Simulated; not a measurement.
# HfC: response to strain

HfC is deformed so: zz strain of -2 %. What stress and forces result, by LAPW, PAW and all-electron datasets made for the crystal?

Computed with an electronic-structure code (DFT PBEsol, scalar-relativistic, unless a step's input says otherwise).

**1. Starting point**

The structure is cubic, space group Fm-3m (No. 225). Conventional cell: a = 4.650 Å, b = 4.650 Å, c = 4.650 Å, α = 90.00°, β = 90.00°, γ = 90.00°. Hf (site symmetry m-3m) has 6 C at 2.33 Å as nearest neighbours. C (site symmetry m-3m) is surrounded by 6 Hf at 2.33 Å.

As a file:

```cif
data_structure
_symmetry_space_group_name_H-M 'Fm-3m'
_symmetry_Int_Tables_number 225
_cell_length_a 4.6500
_cell_length_b 4.6500
_cell_length_c 4.6500
_cell_angle_alpha 90.000
_cell_angle_beta 90.000
_cell_angle_gamma 90.000
_cell_volume 100.54
loop_
_atom_site_label
_atom_site_type_symbol
_atom_site_symmetry_multiplicity
_atom_site_Wyckoff_symbol
_atom_site_fract_x
_atom_site_fract_y
_atom_site_fract_z
_atom_site_occupancy
Hf1 Hf 4 b 0.50000 0.00000 0.00000 1
C1 C 4 a 0.00000 0.00000 0.00000 1
```

The file gives the conventional cell by its symmetry; the runs use the cell typed in the input.

Atoms are numbered in the order of the input: Hf1, C2.

**2. After the deformation**

Space group Fm-3m before, I4/mmm after.

**3. LAPW, all electrons**

input.yaml

```yaml
crystal:
  lattice:
    - [0.0, 2.325, 2.2785]
    - [2.325, 0.0, 2.2785]
    - [2.325, 2.325, 0.0]
  atoms:
    - { symbol: Hf, position: [0.5, 0.5, 0.5] }
    - { symbol: C, position: [0.0, 0.0, 0.0] }
kpoints:
  mp_grid: { grid: [15, 15, 15] }
  band_path:
    path:
      - [0.0, 0.0, 0.0]
      - [0.0, 0.5, 0.5]
      - [0.25, 0.75, 0.5]
      - [0.0, 0.5, 0.0]
      - [0.0, 0.0, 0.0]
      - [0.5, 0.5, 0.0]
      - [0.3801541025, 0.6198458975, 0.0]
      - [-0.3801541025, 0.3801541025, 0.0]
      - [0.0, 0.0, 0.0]
    npoints: 5
scf:
  occupations: { method: fermi_dirac, width: 0.05 }
hamiltonian:
  xc: pbesol
  pseudopotentials: { kind: all_electron, lapw: { basis_error: 0.001 } }
output:
  forces: true
  stress: true
  eigenvalues: true
```

On the command line:

```console
$ dft run input.yaml --threads 1 --pin off --max-ram 3072MiB --backend cpu --events-out ev --progress --plain --runs-dir out
```

Output:

```text
LAPW: plane waves up to 9.111 Å⁻¹, error target 1.0e-3 eV per atom; small_component_spin mean_spin; C in spheres of 0.933 Å, 6 of its electrons in bands, Dirac shells []; Hf in spheres of 1.345 Å, 42 of its electrons in bands, Dirac shells []
Engine: dft
Pseudopotentials: kind: all_electron
Pseudopotential: Hf, LAPW, valence charge 42, Koelling and Harmon's equation, gaussian nucleus
Pseudopotential: C, LAPW, valence charge 6, Koelling and Harmon's equation, gaussian nucleus
Functional definition: PBEsol
  exchange = pbesol_x
  correlation = pbesol_c
Crystal: 2 atoms, lattice volume = 24.633 Å³
Basis set: ecut = 316.29962991188955 eV, 323 PW (Γ), exchange–correlation at level 2
Bands: 29, of which v1, the nominal top of the filled ones, is band 24 counted from 1 (23 counted from 0)
Symmetry: 16 space group operations
Space group: I4/mmm (ITA 139), of the structure as read, at distance tolerance 2.9e-5 Å
k-points: 288 of 3375
Non-local potential: Hf, projectors of the file, none
Non-local potential: C, projectors of the file, none
Initial density: superposition of atomic densities (chi_scale 0.1, normalization cell, long waves kept (reshape's long-wave potential 0.00 eV rms))
Initial wavefunctions: plane waves of lowest kinetic energy (no species holds an atomic orbital)
Functional: x = pbesol(κ = 0.804, μ = 0.12345679012345678), c = pbesol(β = 0.046)
iter 1 solved again at ethr=1.17e-2 eV; its pass at ethr=1.00e-1 eV (dr2=5.62e0 eV) is discarded
SCF iter   1: F=—  HF=-411163.411013 eV  |F-HF|=—  |Δ(HF+E_count)|=         —  Δρ=1.27e-1  dr2=5.62e0  ethr=1.17e-2  ⟨swp⟩=2.0  Hψ=50480  notcnv=0
preconditioner: auto → Kerker (q_TF=auto, 3.049 Å⁻¹)  [metal: Δε(μ)=0.046 eV  Ē_g=18.124 eV  σ=0.050 eV  W_gap=0.23  n_scr=14 (ndim 8)  ℏωp=39.6 eV  f_vac=0.000  D(μ)=0.11/eV (n_scr^D=0)]
iter 2 solved again at ethr=6.16e-4 eV; its pass at ethr=1.17e-2 eV (dr2=2.96e-1 eV) is discarded
SCF iter   2: F=—  HF=-411161.604879 eV  |F-HF|=—  |Δ(HF+E_count)|=    1.81e0  Δρ=3.11e-2  dr2=2.96e-1  ethr=6.16e-4  ⟨swp⟩=2.0  Hψ=42619  notcnv=0
SCF iter   3: F=—  HF=-411161.577553 eV  |F-HF|=—  |Δ(HF+E_count)|=         —  Δρ=2.76e-2  dr2=2.68e-1  ethr=6.16e-4  ⟨swp⟩=2.0  Hψ=24737  notcnv=0
the basis was enlarged: its passes take 142.1 KiB over the memory plan, 1 of 1 planned eigensolver slots
SCF iter   4: F=—  HF=-411161.565110 eV  |F-HF|=—  |Δ(HF+E_count)|=   1.24e-2  Δρ=1.48e-2  dr2=7.78e-2  ethr=5.58e-4  ⟨swp⟩=2.0  Hψ=23334  notcnv=0
SCF iter   5: F=—  HF=-411161.529404 eV  |F-HF|=—  |Δ(HF+E_count)|=   3.57e-2  Δρ=3.15e-3  dr2=2.53e-3  ethr=1.62e-4  ⟨swp⟩=2.9  Hψ=26178  notcnv=0
SCF iter   6: F=—  HF=-411161.529363 eV  |F-HF|=—  |Δ(HF+E_count)|=   4.08e-5  Δρ=1.12e-3  dr2=4.10e-4  ethr=5.26e-6  ⟨swp⟩=2.0  Hψ=24566  notcnv=0
SCF iter   7: F=—  HF=-411161.529338 eV  |F-HF|=—  |Δ(HF+E_count)|=   2.54e-5  Δρ=4.49e-4  dr2=6.52e-5  ethr=8.55e-7  ⟨swp⟩=2.0  Hψ=24568  notcnv=0
SCF iter   8: F=—  HF=-411161.529335 eV  |F-HF|=—  |Δ(HF+E_count)|=   2.34e-6  Δρ=1.07e-4  dr2=2.94e-6  ethr=1.36e-7  ⟨swp⟩=2.0  Hψ=24570  notcnv=0
SCF iter   9: F=—  HF=-411161.529334 eV  |F-HF|=—  |Δ(HF+E_count)|=   9.01e-7  Δρ=4.14e-5  dr2=4.97e-7  ethr=6.13e-9  ⟨swp⟩=2.9  Hψ=25369  notcnv=0
SCF iter  10: F=-411161.529334 eV  HF=-411161.529334 eV  |F-HF|=2.29e-8  |Δ(HF+E_count)|=   1.14e-7  Δρ=1.06e-5  dr2=2.92e-8  ethr=1.03e-9  ⟨swp⟩=2.9  Hψ=25347  notcnv=0
SCF 1 converged in 10 iterations: F = -411161.529334 eV  dr2 = 2.92e-8
NSCF: frozen V_eff on 41 k-points
SCF converged after 10 iterations
Free energy (F): -411161.529334 eV
Harris-Foulkes:  -411161.529334 eV  (|F-HF|=2.29e-8)
Internal energy: -411161.526647 eV  (E = F + TS)
E sigma→0 (E₀):  -411161.527991 eV
Entropy (-TS):   -0.002688 eV (-1.344 meV/atom)
Fermi energy:    20.771525 eV
--- Per-component energies (eV) ---
  E_band       = -4253.128120
  E_kinetic    = 457331.841290
  E_xc         = -8434.660332
  E_electrostatic = -860058.707605  (all electrons and nuclei)
  E_smearing   = -0.002688  (= −TS)
  E_closure    = 0.000000  (closes the sum)
  E_atoms      = -411142.005238  (free atoms, spherical and without spin; not in F)
  Σ components = -411161.529334   (vs F -411161.529334, Δ=0.00e0)
  Basis errors (estimates in eV, not in F): energy 3.7e-4 per atom: plane waves 3.4e-4 (1.9e-4 summed), levels above the bands 8.7e-65, relativity 3.5e-8, radial functions 3.6e-5, core shells 1.9e-7; eigenvalues (radial functions only) 5.3e-6; not estimated: angular momenta, meshes, grids; target (lapw.basis_error) 1.0e-3; muffin-tin radii C 0.933 Å, Hf 1.345 Å
--- Forces (eV/Å), atoms counted from 1 ---
  atom   1  Hf     0.00000000     0.00000000    -0.00000000
  atom   2  C     -0.00000000     0.00000000    -0.00000000
  max |Σ_I F_I| component: 2.47e-30 eV/Å
--- Stress (GPa, compression-positive) ---
       -4.503545       0.000000       0.000000
        0.000000      -4.503545       0.000000
        0.000000       0.000000       4.057759
  P = ⅓ Tr σ = -1.6498 GPa (-16.498 kbar)
--- Band table (eV; the first three rows and the last of 288) ---
  k-point 0: bands = ["-351.3402", "-351.3402", "-351.3306", "-242.4239", "-179.4312", "-179.4232", "-179.4232", "-179.4140", "-179.4035", "-40.2039", "-8.6626", "-8.6626", "-8.6461", "8.3716", "9.8218", "9.8248", "9.8248", "9.8339", "9.9167", "9.9167", "9.9188", "21.8355", "21.8355", "21.9487", "22.0271", "22.0271", "22.2482", "24.0347", "24.2656"]
  k-point 1: bands = ["-351.3402", "-351.3402", "-351.3306", "-242.4239", "-179.4312", "-179.4232", "-179.4232", "-179.4140", "-179.4035", "-40.2019", "-8.6927", "-8.6664", "-8.6530", "8.4852", "9.8236", "9.8271", "9.8276", "9.8365", "9.9142", "9.9149", "9.9179", "20.9806", "21.2008", "21.3125", "22.3143", "22.4123", "22.7178", "24.6191", "24.8549"]
  k-point 2: bands = ["-351.3402", "-351.3402", "-351.3306", "-242.4239", "-179.4312", "-179.4232", "-179.4232", "-179.4140", "-179.4035", "-40.1964", "-8.7872", "-8.6770", "-8.6619", "8.8106", "9.8282", "9.8357", "9.8368", "9.8459", "9.9073", "9.9074", "9.9180", "19.8275", "20.3134", "20.4194", "22.7045", "22.7826", "23.1609", "25.8145", "26.0673"]
  k-point 287: bands = ["-351.3402", "-351.3402", "-351.3306", "-242.4239", "-179.4312", "-179.4232", "-179.4232", "-179.4140", "-179.4035", "-40.1412", "-9.2900", "-8.9446", "-8.9262", "9.8461", "9.8508", "9.8563", "9.8812", "9.8869", "9.8943", "9.8970", "10.3855", "18.3236", "18.6889", "20.4823", "20.7606", "26.4599", "27.5464", "27.5750", "29.5139"]
```

Wall time 71 s (1 thread of Arm Neoverse V2, shared host); peak memory 0.78 GiB.

Read from it: pressure -1.65 GPa; no gap.

**4. PAW on the default files**

input.yaml

```yaml
crystal:
  lattice:
    - [0.0, 2.325, 2.2785]
    - [2.325, 0.0, 2.2785]
    - [2.325, 2.325, 0.0]
  atoms:
    - { symbol: Hf, position: [0.5, 0.5, 0.5] }
    - { symbol: C, position: [0.0, 0.0, 0.0] }
kpoints:
  mp_grid: { grid: [15, 15, 15] }
scf:
  occupations: { method: fermi_dirac, width: 0.05 }
hamiltonian:
  xc: pbesol
  pseudopotentials: { kind: paw }
output:
  forces: true
  stress: true
  eigenvalues: true
  efg: { contact_densities: true }
  write_density: true
  write_potential: true
  elf: true
  volumetric_format: npy
```

On the command line:

```console
$ dft run input.yaml --threads 1 --pin off --max-ram 3072MiB --backend cpu --events-out ev --progress --plain --runs-dir out
```

Output:

```text
Hf: output.efg is read without spin–orbit coupling, which moves field gradients at and beside such atoms by some per cent and up to a factor of two; PAW files take it under magnetization.noncollinear and magnetization.spin_orbit
[... 1 set-up line as earlier in the session ...]
Pseudopotentials: kind: paw
Pseudopotential: Hf, paw, valence charge 26, recommended cutoff 420 eV (normal)
Pseudopotential: C, paw, valence charge 4, recommended cutoff 420 eV (normal)
[... 3 set-up lines as earlier in the session ...]
Crystal: 2 atoms, lattice volume = 24.633 Å³
Basis set: ecut = 420 eV, 515 PW (Γ), exchange–correlation on 48×48×48 points (8 copies of the dense FFT grid, shifted against one another)
Bands: 19, of which v1, the nominal top of the filled ones, is band 15 counted from 1 (14 counted from 0)
[... 2 set-up lines as earlier in the session ...]
k-points: 288 of 3375
Non-local potential: Hf, projectors of the file, l = 0: 3, l = 1: 2, l = 2: 2, l = 3: 3
Non-local potential: C, projectors of the file, l = 0: 2, l = 1: 2, l = 2: 1
PAW form: soft (Blöchl's): semilocal exchange-correlation on the pseudo side does not see the compensation charge
PAW frozen core: Hf, regenerated for the run's functional, and the local potential with it (the file was generated under x = pbe(κ = 0.804, μ = 0.2195149727645171), c = pbe(β = 0.06672455060314922))
PAW frozen core: C, regenerated for the run's functional, and the local potential with it (the file was generated under x = pbe(κ = 0.804, μ = 0.2195149727645171), c = pbe(β = 0.06672455060314922))
PAW one-centre angular grid: Hf, 590 points (default); XC on 64 Gauss nodes
PAW one-centre angular grid: C, 110 points (default); XC on 64 Gauss nodes
Initial density: superposition of atomic densities (neutral atoms: chi_scale 0, normalization atom), corrected by the library's trained network
Initial wavefunctions: pseudopotential atomic-orbital guess
[... 1 set-up line as earlier in the session ...]
SCF iter   1: F=—  HF=-15846.703829 eV  |F-HF|=—  |Δ(HF+E_count)|=         —  Δρ=9.43e-3  dr2=2.74e-2  ethr=1.77e-3  ⟨swp⟩=5.2  Hψ=22931  notcnv=0
preconditioner: auto → Kerker (q_TF=auto, 2.819 Å⁻¹)  [metal: Δε(μ)=0.007 eV  Ē_g=18.147 eV  σ=0.050 eV  W_gap=0.04  n_scr=14 (ndim 8)  ℏωp=39.6 eV  f_vac=0.000  D(μ)=0.34/eV (n_scr^D=0)]
SCF iter   2: F=—  HF=-15846.697424 eV  |F-HF|=—  |Δ(HF+E_count)|=   6.41e-3  Δρ=3.02e-3  dr2=2.63e-3  ethr=9.12e-5  ⟨swp⟩=1.9  Hψ=8518  notcnv=0
SCF iter   3: F=—  HF=-15846.696848 eV  |F-HF|=—  |Δ(HF+E_count)|=   5.76e-4  Δρ=6.40e-4  dr2=4.02e-5  ethr=8.75e-6  ⟨swp⟩=2.0  Hψ=8592  notcnv=0
SCF iter   4: F=—  HF=-15846.696832 eV  |F-HF|=—  |Δ(HF+E_count)|=   1.58e-5  Δρ=4.47e-4  dr2=2.53e-5  ethr=1.34e-7  ⟨swp⟩=2.2  Hψ=10146  notcnv=0
SCF iter   5: F=—  HF=-15846.696833 eV  |F-HF|=—  |Δ(HF+E_count)|=   1.47e-6  Δρ=1.49e-4  dr2=3.75e-6  ethr=8.43e-8  ⟨swp⟩=1.1  Hψ=5544  notcnv=0
SCF iter   6: F=—  HF=-15846.696833 eV  |F-HF|=—  |Δ(HF+E_count)|=   8.96e-7  Δρ=2.79e-5  dr2=1.21e-7  ethr=1.25e-8  ⟨swp⟩=2.0  Hψ=9745  notcnv=0
SCF iter   7: F=-15846.696833 eV  HF=-15846.696833 eV  |F-HF|=1.33e-8  |Δ(HF+E_count)|=   3.69e-8  Δρ=8.27e-6  dr2=1.44e-8  ethr=3.33e-10  ⟨swp⟩=9.4  Hψ=39758  notcnv=0
SCF 1 converged in 7 iterations: F = -15846.696833 eV  dr2 = 1.44e-8
SCF converged after 7 iterations
Free energy (F): -15846.696833 eV
Harris-Foulkes:  -15846.696833 eV  (|F-HF|=1.33e-8)
Internal energy: -15846.694146 eV  (E = F + TS)
E sigma→0 (E₀):  -15846.695489 eV
Entropy (-TS):   -0.002686 eV (-1.343 meV/atom)
Fermi energy:    20.407288 eV
--- Per-component energies (eV) ---
  E_band       = 123.114446
  E_kinetic    = 512.537554
  E_local      = -4939.059187  (includes V_loc(G=0)·N_el)
  E_nonlocal   = -1211.096436
  E_hartree    = 2337.669183
  E_xc         = -346.610870
  E_vxc        = -326.968007  (∫ρ·V_xc dr)
  E_paw        = -6902.674216  (= ΣΔE_a)
  E_vpaw       = 1412.355655  (= ΣTr[D̂ρ^β])
  E_aug_tail   = 0.000006  (compensation charges beyond the density's cutoff)
  E_ewald      = -5298.732373
  E_core_change = 1.272192  (= ΣΔE_core)
  E_smearing   = -0.002686  (= −TS)
  E_closure    = 0.000000  (closes the sum)
  Σ components = -15846.696833   (vs F -15846.696833, Δ=0.00e0)
--- Forces (eV/Å), atoms counted from 1 ---
  atom   1  Hf     0.00000000     0.00000000     0.00000000
  atom   2  C     -0.00000000     0.00000000     0.00000000
  max |Σ_I F_I| component: 4.89e-29 eV/Å
--- Stress (GPa, compression-positive) ---
       -4.557401       0.000000       0.000000
        0.000000      -4.557401       0.000000
        0.000000       0.000000       4.021417
  P = ⅓ Tr σ = -1.6978 GPa (-16.978 kbar)
--- PAW observables at the nuclei: V_zz in 10²¹ V/m², potentials from the cell's mean, atoms counted from 1 ---
  atom   1  Hf V_zz =    -7.463732   η = 0.0000   by run symmetry: allowed
            electrostatic potential = -14185.175901 V   contact ρ = 7519036.562761 e/Å³
  atom   2  C  V_zz =    -0.229316   η = 0.0000   by run symmetry: allowed
            electrostatic potential = -427.663080 V   contact ρ = 862.048424 e/Å³
--- Band table (eV; the first three rows and the last of 288) ---
  k-point 0: bands = ["-40.5665", "-9.0273", "-9.0273", "-9.0101", "8.0093", "9.4642", "9.4671", "9.4671", "9.4769", "9.5593", "9.5593", "9.5614", "21.4677", "21.4677", "21.5834", "21.6655", "21.6655", "21.8864", "23.6739"]
  k-point 1: bands = ["-40.5646", "-9.0573", "-9.0311", "-9.0171", "8.1230", "9.4659", "9.4694", "9.4699", "9.4795", "9.5568", "9.5575", "9.5605", "20.6158", "20.8353", "20.9473", "21.9518", "22.0499", "22.3537", "24.2574"]
  k-point 2: bands = ["-40.5591", "-9.1516", "-9.0416", "-9.0261", "8.4485", "9.4706", "9.4781", "9.4791", "9.4889", "9.5500", "9.5500", "9.5606", "19.4630", "19.9487", "20.0548", "22.3420", "22.4200", "22.7962", "25.4525"]
  k-point 287: bands = ["-40.5038", "-9.6538", "-9.3092", "-9.2908", "9.4882", "9.4930", "9.4988", "9.5239", "9.5294", "9.5373", "9.5398", "10.0239", "17.9616", "18.3270", "20.1182", "20.3963", "26.0983", "27.1822", "27.2110"]
```

It took 11 s on 1 thread of Arm Neoverse V2, shared host; peak memory 0.45 GiB.

In short: pressure -1.70 GPa; no gap; Vzz Hf1 -7.46 (η = 0.00), C2 -0.23 (η = 0.00) (10²¹ V/m²).

The fields are shown in the conventional cell of this run's space group, carried over from its grid by interpolation.

Density in a lattice plane of the grid's cell (edges 3.29 and 4.56 Å, at 0.000 of the third edge), which holds Hf and C.

Values in e/Å³, 12 rows by 8 columns:
```
 1.63  1.24  0.54  0.24  0.17  0.24  0.54  1.24
 0.83  0.62  0.33  0.18  0.14  0.18  0.33  0.62
 0.55  0.40  0.22  0.14  0.13  0.14  0.22  0.40
 3.14  1.63  0.36  0.15  0.14  0.15  0.36  1.63
19.07  9.35  1.35  0.22  0.17  0.22  1.35  9.35
32.84 17.38  2.38  0.27  0.18  0.27  2.38 17.38
19.07  9.35  1.35  0.22  0.17  0.22  1.35  9.35
 3.14  1.63  0.36  0.15  0.14  0.15  0.36  1.63
 0.55  0.40  0.22  0.14  0.13  0.14  0.22  0.40
 0.83  0.62  0.33  0.18  0.14  0.18  0.33  0.62
 1.63  1.24  0.54  0.24  0.17  0.24  0.54  1.24
 1.65  1.54  0.68  0.27  0.18  0.27  0.68  1.54
```
Columns run along the first of these edges and rows up along the second, over one cell in 8 and 12 even steps from the bottom left corner. Atoms in the plane (fractional): Hf at (0.00, 0.50), C at (0.00, 0.00).

ELF in the same plane.

Values, 12 rows by 8 columns:
```
0.49 0.73 0.76 0.44 0.20 0.44 0.76 0.73
0.77 0.75 0.63 0.36 0.21 0.36 0.63 0.75
0.24 0.22 0.21 0.21 0.21 0.21 0.21 0.22
0.63 0.44 0.12 0.11 0.21 0.11 0.12 0.44
0.85 0.81 0.37 0.10 0.20 0.10 0.37 0.81
0.76 0.84 0.52 0.11 0.20 0.11 0.52 0.84
0.85 0.81 0.37 0.10 0.20 0.10 0.37 0.81
0.63 0.44 0.12 0.11 0.21 0.11 0.12 0.44
0.24 0.22 0.21 0.21 0.21 0.21 0.21 0.22
0.77 0.75 0.63 0.36 0.21 0.36 0.63 0.75
0.49 0.73 0.76 0.44 0.20 0.44 0.76 0.73
0.01 0.51 0.78 0.46 0.20 0.46 0.78 0.51
```
Columns run along the first of these edges and rows up along the second, over one cell in 8 and 12 even steps from the bottom left corner. Atoms in the plane (fractional): Hf at (0.00, 0.50), C at (0.00, 0.00).

Both are smooth fields of the valence electrons: close to the nuclei they are not physical.

Outside the cores ELF peaks at 0.80 in the shell around C, 0.8 Å from C.

(Part 1 of 2 ends here.)
